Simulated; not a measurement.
# ZrS3: properties of a relaxed candidate, part 3 of 3

The task, for ZrS3: compute bands, density of states and charges, tighten the relaxation and compute its phonons.

DFT PBE, scalar-relativistic, plane waves, PAW. The steps go on from the part before.

## (4) Force constants and dispersion

The input, input.yaml:

```yaml
crystal:
  lattice:
    - [5.1936258898, 0.0, 0.0737095151]
    - [0.0, 3.650107256, 0.0]
    - [-1.0574843488, 0.0, 9.8448355089]
  atoms:
    - { symbol: Zr, position: [0.2748057846, 0.75, 0.6403871553] }
    - { symbol: Zr, position: [0.7251942154, 0.25, 0.3596128447] }
    - { symbol: S, position: [0.89794236, 0.75, 0.2004007742] }
    - { symbol: S, position: [0.10205764, 0.25, 0.7995992258] }
    - { symbol: S, position: [0.2412907071, 0.25, 0.4504998035] }
    - { symbol: S, position: [0.7587092929, 0.75, 0.5495001965] }
    - { symbol: S, position: [0.5031924611, 0.25, 0.8001294055] }
    - { symbol: S, position: [0.4968075389, 0.75, 0.1998705945] }
basis:
  ecutwfc: 420
kpoints:
  mp_grid: { grid: [6, 8, 4] }
hamiltonian:
  xc: pbe
scf:
  occupations: { method: fixed }
output:
  eigenvalues: true
phonons:
  method: dfpt
  dielectric: true
  rigid_motions: translations
  eigenvectors: true
  qmesh: [1, 2, 1]
  temperatures: { t_max: 1000, t_step: 100 }
  qpath:
    path:
      - [0.0, 0.0, 0.0]
      - [0.0, 0.5, 0.0]
      - [0.0, 0.5, 0.5]
      - [0.0, 0.0, 0.5]
      - [0.0, 0.0, 0.0]
      - [-0.5, 0.0, 0.5]
      - [-0.5, 0.5, 0.5]
      - [0.0, 0.5, 0.0]
      - [-0.5, 0.5, 0.0]
      - [-0.5, 0.0, 0.0]
      - [0.0, 0.0, 0.0]
    npoints: 8
```

Launch:

```sh
dft run input.yaml --threads 1 --pin off --max-ram 2560MiB --backend cpu --events-out ev --progress --plain --runs-dir out
```

Standard output:

```text
Warning: phonons: the dynamical matrix that this run interpolates holds no multipole term above the dipole-dipole one, and a site of this crystal is no centre of inversion, so its interpolated transverse optical and acoustic branches and sound speeds can stay off near Gamma, and the density of states and the thermodynamics with them. What a run solves at a wave vector of phonons.qpoints, Gamma apart, where the deck admits one, is free of this, and under fd what a larger phonons.supercell samples
Warning: RAYON_NUM_THREADS=1 ignored (pool sized by the plan → 1); use --threads N
Engine: dft, x86_64-unknown-linux-gnu
Pseudopotentials: kind: paw
Pseudopotential: Zr, paw, valence charge 12, recommended cutoff 420 eV (normal), Zr.paw
Pseudopotential: S, paw, valence charge 6, recommended cutoff 420 eV (normal), S.paw
Functional definition: PBE
  parameter kappa = 0.804
  parameter beta = 0.06672455060314922
  exchange = pbe_x(kappa = kappa, mu = beta*pi^2/3)
  correlation = pbe_c(beta = beta)
Crystal: 8 atoms, lattice volume = 186.916 Å³
Basis set: ecut = 420 eV, 3647 PW (Γ), exchange–correlation on 72×60×144 points (8 copies of the dense FFT grid, shifted against one another)
Bands: 38, of which v1, the nominal top of the filled ones, is band 30 counted from 1 (29 counted from 0)
Symmetry: 4 space group operations
k-points: 100 of 192 (irreducible under 1 space group operation, time reversal used)
Non-local potential: Zr, projectors of the file, l = 0: 3, l = 1: 2, l = 2: 2, l = 3: 2
Non-local potential: S, projectors of the file, l = 0: 2, l = 1: 2, l = 2: 2
PAW form: soft (Blöchl's): semilocal exchange-correlation on the pseudo side does not see the compensation charge
PAW one-centre angular grid: Zr, 590 points (default); XC on 64 Gauss nodes
PAW one-centre angular grid: S, 110 points (default); XC on 64 Gauss nodes
Initial density: superposition of atomic densities (neutral atoms: chi_scale 0, normalization atom), corrected by the library's trained network
Initial wavefunctions: pseudopotential atomic-orbital guess
Functional: x = pbe(κ = 0.804, μ = 0.2195149727645171), c = pbe(β = 0.06672455060314922)
SCF iter   1: F=—  HF=-13789.913940 eV  |F-HF|=—  |Δ(HF+E_count)|=         —  Δρ=4.22e-3  dr2=6.83e-2  ethr=1.77e-3  ⟨swp⟩=5.0  Hψ=14141  notcnv=0  defer=566
preconditioner: auto → Resta (q_TF=auto, 2.258 Å⁻¹)  ε∞=5.6  [insulator: Δε(μ)=1.149 eV  Ē_g=8.355 eV  n_scr=40 (ndim 8)  ℏωp=18.0 eV  f_vac=0.110  ε∞_Penn≈5.6]
SCF iter   2: F=—  HF=-13789.909063 eV  |F-HF|=—  |Δ(HF+E_count)|=   4.88e-3  Δρ=2.13e-3  dr2=8.60e-3  ethr=1.14e-4  ⟨swp⟩=2.1  Hψ=4861  notcnv=0  defer=600
SCF iter   3: F=—  HF=-13789.911232 eV  |F-HF|=—  |Δ(HF+E_count)|=   2.17e-3  Δρ=8.02e-4  dr2=1.54e-3  ethr=1.43e-5  ⟨swp⟩=2.1  Hψ=5355  notcnv=0  defer=600
SCF iter   4: F=—  HF=-13789.911676 eV  |F-HF|=—  |Δ(HF+E_count)|=   4.44e-4  Δρ=1.82e-4  dr2=1.22e-4  ethr=2.57e-6  ⟨swp⟩=2.0  Hψ=5323  notcnv=0  defer=600
SCF iter   5: F=—  HF=-13789.911708 eV  |F-HF|=—  |Δ(HF+E_count)|=   3.23e-5  Δρ=7.59e-5  dr2=1.93e-5  ethr=2.04e-7  ⟨swp⟩=2.0  Hψ=5136  notcnv=0  defer=424
SCF iter   6: F=—  HF=-13789.911719 eV  |F-HF|=—  |Δ(HF+E_count)|=   1.09e-5  Δρ=2.17e-5  dr2=1.66e-6  ethr=3.22e-8  ⟨swp⟩=2.0  Hψ=5195  notcnv=0  defer=260
SCF iter   7: F=—  HF=-13789.911721 eV  |F-HF|=—  |Δ(HF+E_count)|=   2.35e-6  Δρ=5.32e-6  dr2=9.07e-8  ethr=2.76e-9  ⟨swp⟩=2.0  Hψ=5368  notcnv=0  defer=259
SCF iter   8: F=—  HF=-13789.911721 eV  |F-HF|=—  |Δ(HF+E_count)|=   1.66e-7  Δρ=1.27e-6  dr2=6.20e-9  ethr=1.51e-10  ⟨swp⟩=2.0  Hψ=5692  notcnv=0  defer=259
SCF iter   9: F=—  HF=-13789.911721 eV  |F-HF|=—  |Δ(HF+E_count)|=   5.83e-9  Δρ=3.62e-7  dr2=4.69e-10  ethr=1.03e-11  ⟨swp⟩=2.0  Hψ=5299  notcnv=0  defer=259
SCF iter  10: F=-13789.911721 eV  HF=-13789.911721 eV  |F-HF|=2.73e-11  |Δ(HF+E_count)|=  4.49e-10  Δρ=1.07e-7  dr2=3.92e-11  ethr=1.00e-12  ⟨swp⟩=15.0  Hψ=25527  notcnv=0
SCF 1 converged in 10 iterations: F = -13789.911721 eV  dr2 = 3.92e-11
NSCF: frozen V_eff on 2 k-points
DFPT response loops at Γ: preconditioner auto → Resta (q_TF=auto, 2.258 Å⁻¹)  ε∞=7.3 (no band partly filled); β = 1.00, the filter's whole step (`scf.mixing.beta` (0.50) is not read by the response loops at its default; to damp them type it under 1.00, their step now; it binds the ground state too); Broyden in place of MSR1
```

Wall time 29 min (1 thread of Intel Xeon at 2.50GHz (Skylake/Cascade Lake), shared host).

The run hit its time limit, so its numbers aren't used.

## (5) Linear response at Γ

input.yaml: that of step 4 with these lines changed.

```diff
@@ -29,17 +29 @@
   eigenvectors: true
-  qmesh: [1, 2, 1]
-  temperatures: { t_max: 1000, t_step: 100 }
-  qpath:
-    path:
-      - [0.0, 0.0, 0.0]
-      - [0.0, 0.5, 0.0]
-      - [0.0, 0.5, 0.5]
-      - [0.0, 0.0, 0.5]
-      - [0.0, 0.0, 0.0]
-      - [-0.5, 0.0, 0.5]
-      - [-0.5, 0.5, 0.5]
-      - [0.0, 0.5, 0.0]
-      - [-0.5, 0.5, 0.0]
-      - [-0.5, 0.0, 0.0]
-      - [0.0, 0.0, 0.0]
-    npoints: 8
```

Launch:

```sh
dft run input.yaml --threads 1 --pin off --max-ram 2560MiB --backend cpu --events-out ev --progress --plain --runs-dir out
```

Standard output:

```text
Warning: RAYON_NUM_THREADS=1 ignored (pool sized by the plan → 1); use --threads N
[... 9 set-up lines as earlier in the session ...]
Crystal: 8 atoms, lattice volume = 186.916 Å³
Basis set: ecut = 420 eV, 3647 PW (Γ), exchange–correlation on 72×60×144 points (8 copies of the dense FFT grid, shifted against one another)
Bands: 38, of which v1, the nominal top of the filled ones, is band 30 counted from 1 (29 counted from 0)
[... 1 set-up line as earlier in the session ...]
k-points: 100 of 192 (irreducible under 1 space group operation, time reversal used)
[... 8 set-up lines as earlier in the session ...]
SCF iter   1: F=—  HF=-13789.913940 eV  |F-HF|=—  |Δ(HF+E_count)|=         —  Δρ=4.22e-3  dr2=6.83e-2  ethr=1.77e-3  ⟨swp⟩=5.0  Hψ=14141  notcnv=0  defer=566
preconditioner: auto → Resta (q_TF=auto, 2.258 Å⁻¹)  ε∞=5.6  [insulator: Δε(μ)=1.149 eV  Ē_g=8.355 eV  n_scr=40 (ndim 8)  ℏωp=18.0 eV  f_vac=0.110  ε∞_Penn≈5.6]
SCF iter   2: F=—  HF=-13789.909063 eV  |F-HF|=—  |Δ(HF+E_count)|=   4.88e-3  Δρ=2.13e-3  dr2=8.60e-3  ethr=1.14e-4  ⟨swp⟩=2.1  Hψ=4861  notcnv=0  defer=600
SCF iter   3: F=—  HF=-13789.911232 eV  |F-HF|=—  |Δ(HF+E_count)|=   2.17e-3  Δρ=8.02e-4  dr2=1.54e-3  ethr=1.43e-5  ⟨swp⟩=2.1  Hψ=5355  notcnv=0  defer=600
SCF iter   4: F=—  HF=-13789.911676 eV  |F-HF|=—  |Δ(HF+E_count)|=   4.44e-4  Δρ=1.82e-4  dr2=1.22e-4  ethr=2.57e-6  ⟨swp⟩=2.0  Hψ=5323  notcnv=0  defer=600
SCF iter   5: F=—  HF=-13789.911708 eV  |F-HF|=—  |Δ(HF+E_count)|=   3.23e-5  Δρ=7.59e-5  dr2=1.93e-5  ethr=2.04e-7  ⟨swp⟩=2.0  Hψ=5136  notcnv=0  defer=424
SCF iter   6: F=—  HF=-13789.911719 eV  |F-HF|=—  |Δ(HF+E_count)|=   1.09e-5  Δρ=2.17e-5  dr2=1.66e-6  ethr=3.22e-8  ⟨swp⟩=2.0  Hψ=5195  notcnv=0  defer=260
SCF iter   7: F=—  HF=-13789.911721 eV  |F-HF|=—  |Δ(HF+E_count)|=   2.35e-6  Δρ=5.32e-6  dr2=9.07e-8  ethr=2.76e-9  ⟨swp⟩=2.0  Hψ=5368  notcnv=0  defer=259
SCF iter   8: F=—  HF=-13789.911721 eV  |F-HF|=—  |Δ(HF+E_count)|=   1.66e-7  Δρ=1.27e-6  dr2=6.20e-9  ethr=1.51e-10  ⟨swp⟩=2.0  Hψ=5692  notcnv=0  defer=259
SCF iter   9: F=—  HF=-13789.911721 eV  |F-HF|=—  |Δ(HF+E_count)|=   5.83e-9  Δρ=3.62e-7  dr2=4.69e-10  ethr=1.03e-11  ⟨swp⟩=2.0  Hψ=5299  notcnv=0  defer=259
SCF iter  10: F=-13789.911721 eV  HF=-13789.911721 eV  |F-HF|=2.73e-11  |Δ(HF+E_count)|=  4.49e-10  Δρ=1.07e-7  dr2=3.92e-11  ethr=1.00e-12  ⟨swp⟩=15.0  Hψ=25527  notcnv=0
SCF 1 converged in 10 iterations: F = -13789.911721 eV  dr2 = 3.92e-11
NSCF: frozen V_eff on 2 k-points
DFPT response loops at Γ: preconditioner auto → Resta (q_TF=auto, 2.258 Å⁻¹)  ε∞=7.3 (no band partly filled); β = 1.00, the filter's whole step (`scf.mixing.beta` (0.50) is not read by the response loops at its default; to damp them type it under 1.00, their step now; it binds the ground state too); Broyden in place of MSR1
```

Wall time 9.8 min (1 thread of Intel Xeon at 2.50GHz (Skylake/Cascade Lake), shared host).

Time ran out before the run ended; nothing from it is used below.

## (6) Results

The summary covers parts 1 to 3.

| quantity | value |
| --- | --- |
| gap | 1.14 eV, indirect on the path |
| Bader charges | Zr +2.02, S -1.08 to -0.47 e |

What this shows: The gap is 1.14 eV, with the valence top between Y2 and Γ and the conduction bottom at B on the path. Of the projected weight, the top eV of the valence band is S 3p (81 %), and the lowest eV of the conduction band Zr 4d (54 %) and S 3p (42 %). By Bader's charges (2.0 e at most) the bonding is polar. Layers here are held mostly by dispersion, which this level lacks, so their spacing and the stiffness across them are unreliable there.
